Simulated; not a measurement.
# AlN: As on a Al site

Aim: put As on a Al site into a supercell of AlN (P6_3mc host), relax it, and see where its spin, its levels and any extra charge sit.

The COD entry's cell or inner coordinates are ideal or old and differ from later refinements, so a difference from it is no clean test against experiment.

Computed with an electronic-structure code (DFT PBE, scalar-relativistic, plane waves, PAW, unless a step's input says otherwise).

## Step 1: The starting structure

The structure is hexagonal, space group P6_3mc (No. 186). Conventional cell: a = 3.113 Å, b = 3.113 Å, c = 4.981 Å, α = 90.00°, β = 90.00°, γ = 120.00°. Al (site symmetry 3m) is surrounded by 4 N at 1.89 Å. N (site symmetry 3m) has 4 Al at 1.89 Å in its first shell of neighbours.

As a file:

```
CELL_PARAMETERS angstrom
-4.66950 2.69594 4.98100
4.66950 -2.69594 4.98100
4.66950 8.08781 -4.98100
ATOMIC_POSITIONS crystal
Al 0.16667 0.00000 0.16667
Al 0.66667 0.50000 0.16667
Al 0.50000 0.83333 0.33333
Al 0.00000 0.33333 0.33333
Al 0.83333 0.66667 0.50000
Al 0.33333 0.16667 0.50000
Al 0.16667 0.50000 0.66667
Al 0.66667 0.00000 0.66667
Al 0.50000 0.33333 0.83333
Al 0.00000 0.83333 0.83333
Al 0.83333 0.16667 0.00000
Al 0.33333 0.66667 0.00000
Al 0.25000 0.41667 0.16667
Al 0.75000 0.91667 0.16667
Al 0.58333 0.25000 0.33333
Al 0.08333 0.75000 0.33333
Al 0.91667 0.08333 0.50000
Al 0.41667 0.58333 0.50000
Al 0.25000 0.91667 0.66667
Al 0.75000 0.41667 0.66667
Al 0.58333 0.75000 0.83333
Al 0.08333 0.25000 0.83333
Al 0.91667 0.58333 0.00000
Al 0.41667 0.08333 0.00000
N 0.35667 0.19000 0.16667
N 0.85667 0.69000 0.16667
N 0.69000 0.02333 0.33333
N 0.19000 0.52333 0.33333
N 0.02333 0.85667 0.50000
N 0.52333 0.35667 0.50000
N 0.35667 0.69000 0.66667
N 0.85667 0.19000 0.66667
N 0.69000 0.52333 0.83333
N 0.19000 0.02333 0.83333
N 0.02333 0.35667 0.00000
N 0.52333 0.85667 0.00000
N 0.44000 0.60667 0.16667
N 0.94000 0.10667 0.16667
N 0.77333 0.44000 0.33333
N 0.27333 0.94000 0.33333
N 0.10667 0.27333 0.50000
N 0.60667 0.77333 0.50000
N 0.44000 0.10667 0.66667
N 0.94000 0.60667 0.66667
N 0.77333 0.94000 0.83333
N 0.27333 0.44000 0.83333
N 0.10667 0.77333 0.00000
N 0.60667 0.27333 0.00000
```

The runs take a perfect supercell of 48 atoms; the defect goes to fractional position (0.167, 0.000, 0.167).

## Step 2: The perfect supercell

File input.yaml:

```yaml
crystal:
  lattice:
    - [-4.6695, 2.695937, 4.981]
    - [4.6695, -2.695937, 4.981]
    - [4.6695, 8.087811, -4.981]
  atoms:
    - { symbol: Al, position: [0.166666, 0.0, 0.166667] }
    - { symbol: Al, position: [0.666666, 0.5, 0.166667] }
    - { symbol: Al, position: [0.5, 0.833334, 0.333333] }
    - { symbol: Al, position: [0.0, 0.333334, 0.333333] }
    - { symbol: Al, position: [0.833333, 0.666667, 0.5] }
    - { symbol: Al, position: [0.333333, 0.166667, 0.5] }
    - { symbol: Al, position: [0.166666, 0.5, 0.666667] }
    - { symbol: Al, position: [0.666666, 0.0, 0.666667] }
    - { symbol: Al, position: [0.5, 0.333334, 0.833333] }
    - { symbol: Al, position: [0.0, 0.833334, 0.833333] }
    - { symbol: Al, position: [0.833333, 0.166667, 0.0] }
    - { symbol: Al, position: [0.333333, 0.666667, 0.0] }
    - { symbol: Al, position: [0.25, 0.416666, 0.166667] }
    - { symbol: Al, position: [0.75, 0.916666, 0.166667] }
    - { symbol: Al, position: [0.583334, 0.25, 0.333333] }
    - { symbol: Al, position: [0.083334, 0.75, 0.333333] }
    - { symbol: Al, position: [0.916667, 0.083333, 0.5] }
    - { symbol: Al, position: [0.416667, 0.583333, 0.5] }
    - { symbol: Al, position: [0.25, 0.916666, 0.666667] }
    - { symbol: Al, position: [0.75, 0.416666, 0.666667] }
    - { symbol: Al, position: [0.583334, 0.75, 0.833333] }
    - { symbol: Al, position: [0.083334, 0.25, 0.833333] }
    - { symbol: Al, position: [0.916667, 0.583333, 0.0] }
    - { symbol: Al, position: [0.416667, 0.083333, 0.0] }
    - { symbol: "N", position: [0.356666, 0.19, 0.166667] }
    - { symbol: "N", position: [0.856666, 0.69, 0.166667] }
    - { symbol: "N", position: [0.69, 0.023334, 0.333333] }
    - { symbol: "N", position: [0.19, 0.523334, 0.333333] }
    - { symbol: "N", position: [0.023333, 0.856667, 0.5] }
    - { symbol: "N", position: [0.523333, 0.356667, 0.5] }
    - { symbol: "N", position: [0.356666, 0.69, 0.666667] }
    - { symbol: "N", position: [0.856666, 0.19, 0.666667] }
    - { symbol: "N", position: [0.69, 0.523334, 0.833333] }
    - { symbol: "N", position: [0.19, 0.023334, 0.833333] }
    - { symbol: "N", position: [0.023333, 0.356667, 0.0] }
    - { symbol: "N", position: [0.523333, 0.856667, 0.0] }
    - { symbol: "N", position: [0.44, 0.606666, 0.166667] }
    - { symbol: "N", position: [0.94, 0.106666, 0.166667] }
    - { symbol: "N", position: [0.773334, 0.44, 0.333333] }
    - { symbol: "N", position: [0.273334, 0.94, 0.333333] }
    - { symbol: "N", position: [0.106667, 0.273333, 0.5] }
    - { symbol: "N", position: [0.606667, 0.773333, 0.5] }
    - { symbol: "N", position: [0.44, 0.106666, 0.666667] }
    - { symbol: "N", position: [0.94, 0.606666, 0.666667] }
    - { symbol: "N", position: [0.773334, 0.94, 0.833333] }
    - { symbol: "N", position: [0.273334, 0.44, 0.833333] }
    - { symbol: "N", position: [0.106667, 0.773333, 0.0] }
    - { symbol: "N", position: [0.606667, 0.273333, 0.0] }
basis:
  ecutwfc: 420
  fft_grid_basis: typed
kpoints:
  mp_grid: { grid: [2, 2, 2] }
hamiltonian:
  xc: pbe
  pseudopotentials: { kind: paw }
scf:
  occupations: { method: gaussian, width: 0.05 }
output:
  forces: true
  stress: false
  eigenvalues: true
  bader: false
  write_density: true
  volumetric_format: npy
```

Launch:

```console
dft run input.yaml --threads 4 --pin off --max-ram 10240MiB --backend cpu --events-out ev --progress --plain --runs-dir out
```

Standard output, shortened:

```text
Warning: the atoms were moved onto the symmetric positions of the space group found under crystal.symmetry.tolerance 1.0e-5 (fractional; no operation is sought that the atoms, as they stand in a round, miss by more than twice it, and no atom is moved by as much as it), and the run uses [...]
Warning: RAYON_NUM_THREADS=4 ignored (pool sized by the plan → 4); use --threads N
[...]
Pseudopotentials: kind: paw
Pseudopotential: Al, paw, valence charge 3, recommended cutoff 420 eV (normal), Al.paw
Pseudopotential: N, paw, valence charge 5, recommended cutoff 420 eV (normal), N.paw
Functional definition: PBE
[...]
Crystal: 48 atoms, lattice volume = 501.634 Å³
Basis set: ecut = 420 eV, 9797 PW (Γ), exchange–correlation on 100×100×144 points (8 copies of the dense FFT grid, shifted against one another)
[...]
SCF iter   1: F=—  HF=-22181.965997 eV  |F-HF|=—  |Δ(HF+E_count)|=         —  Δρ=8.25e-4  dr2=1.60e-3  ethr=1.77e-3  ⟨swp⟩=6.0  Hψ=3283  notcnv=0  defer=47
[...]
SCF iter   6: F=-22181.967314 eV  HF=-22181.967314 eV  |F-HF|=3.10e-9  |Δ(HF+E_count)|=   1.16e-7  Δρ=1.82e-6  dr2=1.02e-8  ethr=5.21e-11  ⟨swp⟩=7.0  Hψ=1866  notcnv=0
[...]
SCF converged after 6 iterations
Free energy (F): -22181.967314 eV
[...]
E sigma→0 (E₀):  -22181.967314 eV
Fermi energy:    9.226062 eV
[...]
--- Forces (eV/Å), atoms counted from 1 ---
  atom   1  Al     0.00034909    -0.00020155    -0.12908582
  atom   2  Al     0.00034909    -0.00020155    -0.12908582
  atom   3  Al     0.00034909    -0.00020155    -0.12908582
  atom   4  Al     0.00034909    -0.00020155    -0.12908582
  atom   5  Al     0.00034909    -0.00020155    -0.12908582
  atom   6  Al     0.00034909    -0.00020155    -0.12908582
  atom   7  Al     0.00034909    -0.00020155    -0.12908582
  atom   8  Al     0.00034909    -0.00020155    -0.12908582
[...]
--- Band table (eV; the first three rows and the last of 5) ---
[...]
```

Wall time 4.1 s (4 threads of Arm Neoverse V2, shared host); peak memory 1.8 GiB.

## Step 3: Relaxing the defect cell

Atoms within 3.2 Å of the site are nudged at random by about 0.03 Å, and the nearest get small starting moments, so that symmetry and spin can break.

File input.yaml:

```yaml
crystal:
  lattice:
    - [-4.6695, 2.695937, 4.981]
    - [4.6695, -2.695937, 4.981]
    - [4.6695, 8.087811, -4.981]
  atoms:
    - { symbol: As, position: [0.1650461983, 0.0008691031, 0.1693430939], spin: 0.5 }
    - { symbol: Al, position: [0.666666, 0.5, 0.166667] }
    - { symbol: Al, position: [0.5072868949, 0.8297144808, 0.334047607] }
    - { symbol: Al, position: [-0.0042798057, 0.3332799821, 0.3319659661] }
    - { symbol: Al, position: [0.833333, 0.666667, 0.5] }
    - { symbol: Al, position: [0.3384898864, 0.1636403396, 0.4986484099] }
    - { symbol: Al, position: [0.166666, 0.5, 0.666667] }
    - { symbol: Al, position: [0.666666, 0.0, 0.666667] }
    - { symbol: Al, position: [0.5, 0.333334, 0.833333] }
    - { symbol: Al, position: [0.001908834, 0.835558084, 0.836083714] }
    - { symbol: Al, position: [0.8323558964, 0.1663089943, 0.0022815953] }
    - { symbol: Al, position: [0.3306158991, 0.6630127279, -0.0053982633] }
    - { symbol: Al, position: [0.2446286848, 0.4144327825, 0.1635564298] }
    - { symbol: Al, position: [0.7592030356, 0.9198244926, 0.168790376] }
    - { symbol: Al, position: [0.5851558229, 0.253061736, 0.3346415885] }
    - { symbol: Al, position: [0.088393242, 0.7560147976, 0.336846325] }
    - { symbol: Al, position: [0.916667, 0.083333, 0.5] }
    - { symbol: Al, position: [0.416667, 0.583333, 0.5] }
    - { symbol: Al, position: [0.25, 0.916666, 0.666667] }
    - { symbol: Al, position: [0.75, 0.416666, 0.666667] }
    - { symbol: Al, position: [0.583334, 0.75, 0.833333] }
    - { symbol: Al, position: [0.083334, 0.25, 0.833333] }
    - { symbol: Al, position: [0.9193800185, 0.5790124912, 0.0009531184] }
    - { symbol: Al, position: [0.4164672295, 0.0873660284, 0.0023131853] }
    - { symbol: "N", position: [0.3562220947, 0.1881813535, 0.1707180641], spin: 0.5 }
    - { symbol: "N", position: [0.8518861099, 0.6948873541, 0.1654524554] }
    - { symbol: "N", position: [0.69, 0.023334, 0.333333] }
    - { symbol: "N", position: [0.19, 0.523334, 0.333333] }
    - { symbol: "N", position: [0.023333, 0.856667, 0.5] }
    - { symbol: "N", position: [0.523333, 0.356667, 0.5] }
    - { symbol: "N", position: [0.356666, 0.69, 0.666667] }
    - { symbol: "N", position: [0.856666, 0.19, 0.666667] }
    - { symbol: "N", position: [0.69, 0.523334, 0.833333] }
    - { symbol: "N", position: [0.19, 0.023334, 0.833333] }
    - { symbol: "N", position: [0.023333, 0.356667, 0.0] }
    - { symbol: "N", position: [0.523333, 0.856667, 0.0] }
    - { symbol: "N", position: [0.44, 0.606666, 0.166667] }
    - { symbol: "N", position: [0.9428091332, 0.1098163417, 0.1673429613], spin: 0.5 }
    - { symbol: "N", position: [0.773334, 0.44, 0.333333] }
    - { symbol: "N", position: [0.2646151746, 0.9344857995, 0.3298858105], spin: 0.5 }
    - { symbol: "N", position: [0.106667, 0.273333, 0.5] }
    - { symbol: "N", position: [0.606667, 0.773333, 0.5] }
    - { symbol: "N", position: [0.44, 0.106666, 0.666667] }
    - { symbol: "N", position: [0.94, 0.606666, 0.666667] }
    - { symbol: "N", position: [0.773334, 0.94, 0.833333] }
    - { symbol: "N", position: [0.273334, 0.44, 0.833333] }
    - { symbol: "N", position: [0.1076929857, 0.7742846814, 0.0006252648], spin: 0.5 }
    - { symbol: "N", position: [0.606667, 0.273333, 0.0] }
magnetization:
  spin_polarized: true
basis:
  ecutwfc: 420
  fft_grid_basis: typed
kpoints:
  mp_grid: { grid: [2, 2, 2] }
hamiltonian:
  xc: pbe
  pseudopotentials: { kind: paw }
scf:
  occupations: { method: gaussian, width: 0.05 }
output:
  forces: true
  stress: false
  eigenvalues: false
  bader: false
  write_density: false
  volumetric_format: npy
  populations: true
relax:
  adjacent_minimum: "off"
  max_steps: 30
  f_tol: 0.05
```

Launch:

```console
dft run input.yaml --threads 4 --pin off --max-ram 10240MiB --backend cpu --events-out ev --progress --plain --runs-dir out
```

Standard output:

```text
settings of this run that can trade accuracy for cost: output.eigenvalues: false. Do not mix this run's numbers with those of runs without the same settings; the input reference describes each key
Warning: RAYON_NUM_THREADS=4 ignored (pool sized by the plan → 4); use --threads N
Engine: dft, aarch64-unknown-linux-gnu
Pseudopotentials: kind: paw
Pseudopotential: As, paw, valence charge 15, recommended cutoff 420 eV (normal), As.paw
Pseudopotential: Al, paw, valence charge 3, recommended cutoff 420 eV (normal), Al.paw
Pseudopotential: N, paw, valence charge 5, recommended cutoff 420 eV (normal), N.paw
Functional definition: PBE
  parameter kappa = 0.804
  parameter beta = 0.06672455060314922
  exchange = pbe_x(kappa = kappa, mu = beta*pi^2/3)
  correlation = pbe_c(beta = beta)
Crystal: 48 atoms, lattice volume = 501.634 Å³
Basis set: ecut = 420 eV, 9797 PW (Γ), exchange–correlation on 100×100×144 points (8 copies of the dense FFT grid, shifted against one another)
Bands: 152, of which v1, the nominal top of the filled ones, is band 102 counted from 1 (101 counted from 0)
Symmetry: 1 space group operations
Space group: P1 (ITA 1), of the structure as read, at distance tolerance 7.9e-5 Å
Magnetic group: BNS 1.1 (UNI 1), of the structure as read, at distance tolerance 7.9e-5 Å
k-points: 8
Non-local potential: As, projectors of the file, l = 0: 2, l = 1: 2, l = 2: 3, l = 3: 1
Non-local potential: Al, projectors of the file, l = 0: 2, l = 1: 2, l = 2: 1
Non-local potential: N, projectors of the file, l = 0: 2, l = 1: 2, l = 2: 1
PAW form: soft (Blöchl's): semilocal exchange-correlation on the pseudo side does not see the compensation charge
PAW one-centre angular grid: As, 590 points (default); XC on 64 Gauss nodes
PAW one-centre angular grid: Al, 110 points (default); XC on 64 Gauss nodes
PAW one-centre angular grid: N, 110 points (default); XC on 64 Gauss nodes
Initial density: superposition of atomic densities (chi_scale 0.1, normalization cell, long waves kept (reshape's long-wave potential 0.03 eV rms))
Starting moments: Σ|m| = 2.5 μB on 5 of 48 sites
Initial wavefunctions: pseudopotential atomic-orbital guess
Functional: x = pbe(κ = 0.804, μ = 0.2195149727645171), c = pbe(β = 0.06672455060314922)
SCF iter   1: F=—  HF=-26526.474016 eV  |F-HF|=—  |Δ(HF+E_count)|=         —  Δρ=7.37e-2 (↑6.75e-2 ↓7.37e-2)  dr2=1.18e2  dr2_m=7.22e-1  M=0.000 μB ∫|m|=0.531 μB  β_m=0.30  ethr=3.10e-3  ⟨swp⟩=6.0  Hψ=10895  notcnv=0  defer=144
preconditioner: auto → Resta (q_TF=auto, 2.348 Å⁻¹)  ε∞=3.6  [insulator: Δε(μ)=0.229 eV  Ē_g=14.292 eV  σ=0.050 eV  W_gap=1.00  n_scr=108 (ndim 8)  ℏωp=23.1 eV  f_vac=0.000  D(μ)=0.02/eV (n_scr^D=0)  ε∞_Penn≈3.6]
spin=Collinear: Resta preconditioning applied to the charge; magnetization (m = ρ↑ − ρ↓) channel mixes plain (no charge-response kernel on spin).
SCF iter   2: F=—  HF=-26499.461970 eV  |F-HF|=—  |Δ(HF+E_count)|=    2.70e1  Δρ=3.59e-2 (↑3.21e-2 ↓3.59e-2)  dr2=2.75e1  dr2_m=3.76e-1  M=0.000 μB ∫|m|=0.415 μB  β_m=0.30  ethr=3.10e-3  ⟨swp⟩=3.0  Hψ=4489  notcnv=0  defer=696
SCF iter   3: F=—  HF=-26492.469515 eV  |F-HF|=—  |Δ(HF+E_count)|=    6.99e0  Δρ=1.83e-2 (↑1.83e-2 ↓1.80e-2)  dr2=2.94e0  dr2_m=2.01e-1  M=0.000 μB ∫|m|=0.326 μB  β_m=0.30  ethr=3.10e-3  ⟨swp⟩=2.6  Hψ=4436  notcnv=0  defer=680
SCF iter   4: F=—  HF=-26492.116435 eV  |F-HF|=—  |Δ(HF+E_count)|=   3.53e-1  Δρ=5.39e-3 (↑5.33e-3 ↓5.39e-3)  dr2=8.57e-2  dr2_m=1.07e-1  M=0.000 μB ∫|m|=0.252 μB  β_m=0.30  ethr=1.44e-3  ⟨swp⟩=2.0  Hψ=2529  notcnv=0  defer=680
SCF iter   5: F=—  HF=-26492.165568 eV  |F-HF|=—  |Δ(HF+E_count)|=   4.91e-2  Δρ=3.80e-3 (↑3.77e-3 ↓3.80e-3)  dr2=2.11e-2  dr2_m=5.79e-2  M=0.000 μB ∫|m|=0.200 μB  β_m=0.30  ethr=4.20e-5  ⟨swp⟩=2.4  Hψ=2632  notcnv=0  defer=680
SCF iter   6: F=—  HF=-26492.186207 eV  |F-HF|=—  |Δ(HF+E_count)|=   2.06e-2  Δρ=2.72e-3 (↑2.72e-3 ↓2.60e-3)  dr2=2.65e-3  dr2_m=3.18e-2  M=0.000 μB ∫|m|=0.158 μB  β_m=0.30  ethr=1.04e-5  ⟨swp⟩=2.0  Hψ=3749  notcnv=0  defer=680
[... 111 lines left out ...]
    - { symbol: Al, position: [0.2504729399585155, 0.9162414020212489, 0.6670050612672569] }
    - { symbol: Al, position: [0.7504065391317771, 0.41619945523302737, 0.6667351350835942] }
    - { symbol: Al, position: [0.5828608374597288, 0.7492463739159236, 0.8325869200108418] }
    - { symbol: Al, position: [0.08329880397482853, 0.24861852885772345, 0.8334234280999497] }
    - { symbol: Al, position: [0.9119863136153927, 0.5761071008972287, -0.0029811784976827294] }
    - { symbol: Al, position: [0.4205035936929759, 0.08486089243345143, -0.0026819729238634488] }
    - { symbol: N, position: [0.3767735424240336, 0.20837468525512276, 0.16702888965396895] }
    - { symbol: N, position: [0.8595206665418242, 0.6934034091635113, 0.16674859906154343] }
    - { symbol: N, position: [0.6898333286875502, 0.024982458169393457, 0.3363041711839577] }
    - { symbol: N, position: [0.19132062000011502, 0.5211875686788303, 0.33317213505286747] }
    - { symbol: N, position: [0.023588205415351532, 0.8588827528056281, 0.5021989671826902] }
    - { symbol: N, position: [0.5239766107717646, 0.3563893026415582, 0.5002865016748907] }
    - { symbol: N, position: [0.3567152260327132, 0.6899974849777379, 0.6662903810899361] }
    - { symbol: N, position: [0.8573527955096769, 0.19064220664635023, 0.6675101246978629] }
    - { symbol: N, position: [0.6880506336060194, 0.5232494065001662, 0.8314261985380582] }
    - { symbol: N, position: [0.1905377952606414, 0.02282811416902103, 0.8334757007688145] }
    - { symbol: N, position: [0.024990728813443497, 0.35441763524677683, 0.0006578546349783887] }
    - { symbol: N, position: [0.5205054488174441, 0.8555253501861619, -0.002493934853300822] }
    - { symbol: N, position: [0.4423201242373663, 0.6132983671639602, 0.16682536826460798] }
    - { symbol: N, position: [0.9112672327226977, 0.11948993803225222, 0.16713752397192025] }
    - { symbol: N, position: [0.7766400275276547, 0.4485017523834453, 0.3363857039862505] }
    - { symbol: N, position: [0.2847678890702797, 0.9337716677544523, 0.3514903202740707] }
    - { symbol: N, position: [0.10786957296384508, 0.27329638846861076, 0.4998727241887231] }
    - { symbol: N, position: [0.6099541077450646, 0.7724642107705109, 0.5031806285089677] }
    - { symbol: N, position: [0.4427996109506562, 0.1070819581376415, 0.669637525662639] }
    - { symbol: N, position: [0.9398191028705424, 0.604297245781698, 0.6637488338698271] }
    - { symbol: N, position: [0.7749153325021247, 0.9401115215880579, 0.833907044508865] }
    - { symbol: N, position: [0.27378277524073635, 0.4356990851134981, 0.830381909997993] }
    - { symbol: N, position: [0.09986241171458282, 0.747351986399994, -0.018770758325555553] }
    - { symbol: N, position: [0.6070986431062202, 0.27870041617042635, -0.0026757468537736973] }
--- Löwdin populations: 48 sites ---
  site symbol       q [e]    m [muB]
     0     As     14.0433     0.0000
     1     Al      1.8994     0.0000
     2     Al      1.9083     0.0000
     3     Al      1.9098     0.0000
     4     Al      1.9026     0.0000
     5     Al      1.9075     0.0000
     6     Al      1.8972     0.0000
     7     Al      1.8974     0.0000
     8     Al      1.9026     0.0000
     9     Al      1.9079    -0.0000
    10     Al      1.9100     0.0000
    11     Al      1.9086     0.0000
    12     Al      1.9097     0.0000
    13     Al      1.9135     0.0000
    14     Al      1.9067     0.0000
    15     Al      1.9118     0.0000
    16     Al      1.9006     0.0000
    17     Al      1.8992     0.0000
    18     Al      1.8984     0.0000
    19     Al      1.8984     0.0000
    20     Al      1.9007     0.0000
    21     Al      1.8992     0.0000
    22     Al      1.9120     0.0000
    23     Al      1.9069     0.0000
    24      N      5.9453    -0.0000
    25      N      6.0248     0.0000
    26      N      6.0386    -0.0000
    27      N      6.0376    -0.0000
    28      N      6.0401    -0.0000
    29      N      6.0352     0.0000
    30      N      6.0345    -0.0000
    31      N      6.0344    -0.0000
    32      N      6.0402    -0.0000
    33      N      6.0350     0.0000
    34      N      6.0377    -0.0000
    35      N      6.0385    -0.0000
    36      N      6.0359    -0.0000
    37      N      5.9637    -0.0000
    38      N      6.0433    -0.0000
    39      N      5.9559    -0.0000
    40      N      6.0353     0.0000
    41      N      6.0426    -0.0000
    42      N      6.0424    -0.0000
    43      N      6.0424     0.0000
    44      N      6.0349     0.0000
    45      N      6.0427     0.0000
    46      N      5.9593     0.0000
    47      N      6.0429    -0.0000
  spilling = 0.007674 (of n_electrons = 204.000000)
settings of this run that can trade accuracy for cost: output.eigenvalues: false. Do not mix this run's numbers with those of runs without the same settings; the input reference describes each key
```

Wall time 97 s (4 threads of Arm Neoverse V2, shared host); peak memory 2.3 GiB.

| step | energy from step 1 (eV) | largest force component (eV/Å) |
| --- | --- | --- |
| 1 | 0.000 | 4.084 |
| 2 | -1.357 | 2.672 |
| 3 | -2.005 | 0.764 |
| 4 | -2.098 | 0.150 |
| 5 | -2.102 | 0.029 |

(Part 1 of 4 ends here.)
